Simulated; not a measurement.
## What each level of theory costs: HfO2 (P2_1/c), on Neoverse N1 cores, threads left to the program

Program: an electronic-structure code. No other job shared the machine, and each run was timed once from launch to exit. Hardware: an Arm Neoverse N1 node (56 of its 64 cores, memory capped at 64 GiB); an Intel Xeon 6975P-C node (Granite Rapids, 96 cores, 192 hardware threads, 360 GiB); a node with eight NVIDIA H100 80GB cards and 96 AMD EPYC 7R13 cores; a node with four NVIDIA GB300 Max-Q cards and 144 Grace (Neoverse V2) cores; a node with four NVIDIA GB200 cards and 144 Grace (Neoverse V2) cores. Times and memory are rounded to two significant figures, and ratios are formed from the unrounded values. A row is a single run, so small differences between rows aren't established. System services beside the runs took up to 6 cores (rounded up). Runs with a thread on every core shared the cores with them. Precision is the program's default, which can work at lower precision in parts of a run. Card memory is the largest of readings taken every 0.4 s, so short peaks can be missed, and it isn't given for runs under about 3 s. It shows what a run took, which needn't be the least that it can run in: the program holds more work at once where threads and free memory allow.

The first rung is PBE.

Commands are shown without the flags for output files and display.

The folder soft_1 holds one of the program's own sets of PAW files, generated with PBE and used with every functional where the input names it.

```
atoms                                                              : 12
valence electrons                                                  : 152
cell volume                                                        : 136.5 Å³
cutoff (chosen by the program)                                     : 420 eV
k mesh                                                             : 5×5×5
k points solved                                                    : 39
symmetry operations used (translations within a supercell counted) : 4
plane waves at Γ                                                   : 2677
dense FFT grid                                                     : 36×36×36
bands at the start                                                 : 92
spin                                                               : none
first density                                                      : superposed atoms
```

The input file:

```yaml
crystal:
  lattice:
    - [5.094175, 0.000000, 0.000000]
    - [0.000000, 5.150645, 0.000000]
    - [-0.876169, 0.000000, 5.202953]
  atoms:
    - { symbol: Hf, position: [0.276136, 0.458065, 0.707907] }
    - { symbol: Hf, position: [0.723864, 0.958065, 0.792093] }
    - { symbol: Hf, position: [0.723864, 0.541935, 0.292093] }
    - { symbol: Hf, position: [0.276136, 0.041935, 0.207907] }
    - { symbol: O, position: [0.447998, 0.742526, 0.978578] }
    - { symbol: O, position: [0.552002, 0.242526, 0.521422] }
    - { symbol: O, position: [0.552002, 0.257474, 0.021422] }
    - { symbol: O, position: [0.447998, 0.757474, 0.478578] }
    - { symbol: O, position: [0.068361, 0.330759, 0.346253] }
    - { symbol: O, position: [0.931639, 0.830759, 0.153747] }
    - { symbol: O, position: [0.931639, 0.669241, 0.653747] }
    - { symbol: O, position: [0.068361, 0.169241, 0.846253] }
kpoints:
  mp_grid: { grid: [5, 5, 5] }
hamiltonian:
  xc: pbe
  pseudopotentials: { paw: { folder: soft_1 } }
scf:
  occupations: { method: fixed }
output: { forces: true, stress: true }
```

Command for every rung:

```bash
taskset -c 8-63 dft run input.yaml --backend cpu --max-ram 64GiB
```

Lines that stand in the other rungs' inputs in place of, or beside, those above:

```yaml
# LDA
hamiltonian:
  xc: lda
# r2SCAN
hamiltonian:
  xc: r2scan
# PBE with spin-orbit coupling
hamiltonian:
  pseudopotentials: { kind: paw_fr, paw: { folder: soft_1 } }
magnetization: { noncollinear: true, spin_orbit: true }
output: { eigenvalues: true }
# PBE with bands and DOS
kpoints:
  band_path: { path: [[0, 0, 0], [0.5, 0, 0], [0.5, 0.5, 0], [0, 0, 0], [0.5, 0.5, 0.5]], npoints: 15 }
output: { eigenvalues: true, dos: {} }
# PBE, all-electron LAPW
hamiltonian:
  pseudopotentials: { kind: all_electron, lapw: {} }
# HSE06
hamiltonian:
  xc: hse06
# PBE Γ phonons (DFPT) and dielectric tensor
phonons: { method: dfpt, qpoints: [[0, 0, 0]], dielectric: true, rigid_motions: translations }
# (no output line)
# PBE0
hamiltonian:
  xc: pbe0
```

```
                                     level  wall time  SCF clock  outside it     outputs asked  electrons in bands  bands at the start  cutoff (eV)  dense FFT grid  XC grid (× dense grid)  k points  SCF iterations  residual at close (eV)  eigensolver  threads  host memory (GiB)                                                                                                                                                               remarks
                                       PBE      2.0 s      1.7 s      0.34 s    forces, stress                 152                  92          420        36×36×36                       8        39              11                    2e-8      band CG       56                2.4                                                                                                                                                                      
                                       LDA      2.1 s      1.6 s      0.44 s    forces, stress                 152                  92          420        36×36×36                       1        39              10                    1e-7      band CG       56                2.4                                                                                                                                                                      
                    PBE with bands and DOS      3.2 s      2.9 s      0.32 s  eigenvalues, dos                 152                  92          420        36×36×36                       1        39              11                    2e-8      band CG       56                3.6                                                                                                                                                     band table 0.27 s
              PBE with spin-orbit coupling       12 s       11 s       1.3 s       eigenvalues                 152                 184          420        36×36×36                       1        39              11                    2e-8      band CG       56                 10                                                                                                                                                                      
                    PBE, all-electron LAPW       39 s       39 s      0.54 s    forces, stress                 240                 144          523        40×40×40                                39              13                    1e-8     Davidson       56                8.3                                                                                                                                                                      
                                      PBE0       49 s       46 s       2.6 s    forces, stress                 152                  92          420        36×36×36                       8        39              22                             Davidson       56                8.3  band table 4.5 s; SCF threshold loose for stress (1e-7 against 1.2e-9 eV); exchange threshold loose for stress (1e-6 against 1.2e-7 eV); exchange on 25×30×30 points
                                     HSE06       49 s       46 s       3.1 s    forces, stress                 152                  92          420        36×36×36                       8        39              22                             Davidson       56                8.3  band table 4.5 s; SCF threshold loose for stress (1e-7 against 1.2e-9 eV); exchange threshold loose for stress (1e-6 against 1.2e-7 eV); exchange on 25×30×30 points
PBE Γ phonons (DFPT) and dielectric tensor    2.2 min    2.2 min      0.71 s              none                 152                  92          420        36×36×36                       8        63              20                   1e-11      band CG       56                7.6                                                                                                                                     second SCF on 6×6×6 for the field
```

The SCF clock is the program's own. It runs from the start of the first SCF loop to the final result and holds forces, stress, later SCFs and response steps. Outside it lie start-up, exit and the set-up ahead of the first loop, which depends on the cell and the method.

SCF iterations are those that the program logged, summed over all steps and exchange cycles of a run; an SCF made in search of a lower state can go uncounted; response, GW and RPA loops aren't counted. A hybrid's count includes the PBE SCF that it starts from. The k points are those of the first SCF; band paths, strained cells and response steps solve further ones. LAPW's cutoff and plane waves are those at the start; the program can enlarge the basis.

«slots a→b»: to fit the memory the program cut the eigensolver solves (one k point and spin each) that it holds at once from a to b, which trades time for memory. «SCF threshold loose for stress (a against b)»: the program warns that its threshold a on the density residual is looser than the b that it advises where a stress is wanted. The warning is on the threshold set and not on the residual reached, which can lie below it; a run set to the advised value can need more iterations. «exchange threshold loose for stress (a against b)»: the same warning for the energy threshold of a hybrid's exchange loop, again on the value set and not on the value reached. «response on pairs of k points»: this run solved the displacements by the route for a general q, with non-self-consistent passes ahead of it, and not by the zone-centre route, so it isn't the same work as a row without this remark. «second SCF on a mesh for the field»: the dielectric response was solved on a mesh of its own, after an SCF there, with bands and a solver of its own, whose iterations are counted. «exchange on a×b×c points»: exact exchange forms its pair densities on this grid and not on the dense one, without the augmentation charges, which are treated apart. «band table a s»: behind the SCF the program solved its bands further for a band table, asked for or not, which took a s of the SCF clock (told where that is 5 % of it or more). «card a of b GiB» or «host a of b GiB»: the run took three quarters or more of a card's memory (or the program reckoned to fill 85 % of what was free), or 60 % or more of the host memory that it had. The program fits its work to the free memory, so such a run may be limited by memory even where its log doesn't say so. Rows whose remarks tell of memory aren't like for like with rows without.

The machines don't compute alike at the default precision: the logs show emulated matrix products on GB200 and GB300, and some doubles held as pairs of floats on GB300.

The rungs don't all ask for the same outputs, so their times differ by more than the level of theory.

The program sets the grid for exchange-correlation by functional and task; the column gives its points per point of the dense FFT grid (LAPW has grids of its own).

The residual is the density residual (dr2) at which the first SCF closed; hybrids, which run several SCFs, have none listed. The eigensolver is the one reported for the main SCF. Ahead of a DFPT response the program converges the ground state more tightly by default.

At its default thresholds the program warns of the stress for hybrids alone, so a rung without the warning needn't be the more tightly converged one. The first rung closed at 2e-8 eV, above the 1.2e-9 eV that the program advises for its stress (1e-10 eV an atom; for hybrids it counts 16 atoms at most).

On cards the PAW terms of the exact-exchange stress are formed on the host, whole or in part, so cards needn't shorten that step.

DFPT reduces the ground state's mesh only under the symmetry operations that its perturbations allow, hence more k points.

The PAW files were made with PBE; for other functionals the program regenerates the frozen cores at set-up.

The stress takes 13 s of the 49 s of PBE0, 13 s of the 49 s of HSE06.

The first rung takes only 2.0 s, 1.7 s of it on the SCF clock, in a single run. That is too short to divide by, since fixed costs and noise weigh heavily on it, so no ratios to it are given. The cost of one level against another in a larger system can differ much from what these times suggest.

The same inputs on other machines (Xeon 6975P-C cores, threads left to the program: dft run input.yaml --backend cpu; 1 × H100: dft run input.yaml --backend cuda --devices 1; 1 × GB300: dft run input.yaml --backend cuda --devices 1; 1 × GB200: dft run input.yaml --backend cuda --devices 1). Wall time, with the SCF clock in brackets, then large parts of it, card memory and remarks (warnings on the input's settings that the first machine's log also gives are left out). A blank cell is a run that wasn't made, didn't finish or can't be compared:

| level | Xeon 6975P-C cores | 1 × H100 | 1 × GB300 | 1 × GB200 |
| --- | --- | --- | --- | --- |
| HSE06 | 17 s (16 s; stress 4.6 s; band table 1.9 s) | 22 s (18 s; 33 GiB; stress 9.2 s; band table 1.7 s) | 26 s (23 s; 34 GiB; stress 8.5 s; band table 2.3 s) | 19 s (16 s; 34 GiB; stress 8.3 s; band table 1.6 s) |
| LDA | 0.73 s (0.46 s) | 2.6 s (0.79 s) | 1.8 s (0.70 s) | 1.7 s (0.55 s) |
| PBE | 0.72 s (0.48 s) | 2.7 s (0.83 s) | 1.9 s (0.80 s) | 1.6 s (0.56 s) |
| PBE with bands and DOS | 1.0 s (0.80 s; band table 0.064 s) | 3.2 s (1.4 s; 16 GiB; band table 0.12 s) | 3.9 s (2.5 s; 18 GiB; band table 0.15 s) | 3.2 s (1.8 s; 17 GiB; band table 0.14 s) |
| PBE with spin-orbit coupling | 3.0 s (2.3 s) | 4.1 s (1.8 s; 22 GiB) | 3.6 s (2.2 s; 23 GiB) | 2.4 s (1.1 s) |
| PBE Γ phonons (DFPT) and dielectric tensor | 48 s (47 s) | 27 s (25 s; 19 GiB; response on pairs of k points) | 29 s (27 s; 24 GiB; response on pairs of k points) | 16 s (15 s; 23 GiB; response on pairs of k points) |
| PBE, all-electron LAPW | 9.1 s (8.8 s) | 10 s (7.8 s; 35 GiB; card 35 of 80 GiB; slots 39→38) | 23 s (21 s; 53 GiB) | 9.1 s (7.6 s; 52 GiB) |
| PBE0 | 17 s (16 s; stress 4.6 s; band table 1.8 s) | 22 s (18 s; 33 GiB; stress 9.7 s; band table 1.7 s) | 26 s (23 s; 34 GiB; stress 8.5 s; band table 2.3 s) | 19 s (16 s; 34 GiB; stress 8.3 s; band table 1.6 s) |
| r2SCAN | 1.3 s (0.91 s) | 3.1 s (1.1 s; 14 GiB) | 2.2 s (1.0 s) | 1.9 s (0.72 s) |

On some of these machines the first rung is short, so ratios to it would be rough.

The program's choice of threads differs by rung: 48 or 96 on 1 × H100, 72 or 144 on 1 × GB300, 72 or 144 on 1 × GB200.

Question: How long does r2SCAN take on Neoverse N1 cores, threads left to the program?

Answer: 4.0 s, against 2.0 s for the first rung, at a cutoff of 500 eV, in 11 SCF iterations against 11; peak host memory 3.3 GiB. Of the wall time 3.4 s is on the SCF clock and 0.57 s outside. On the SCF clock alone it is 3.4 s against 1.7 s. Its dense FFT grid has 40×40×40 points, against 36×36×36 (1.4 times as many). Its exchange-correlation grid has 64 points per point of the dense FFT grid, against 8.
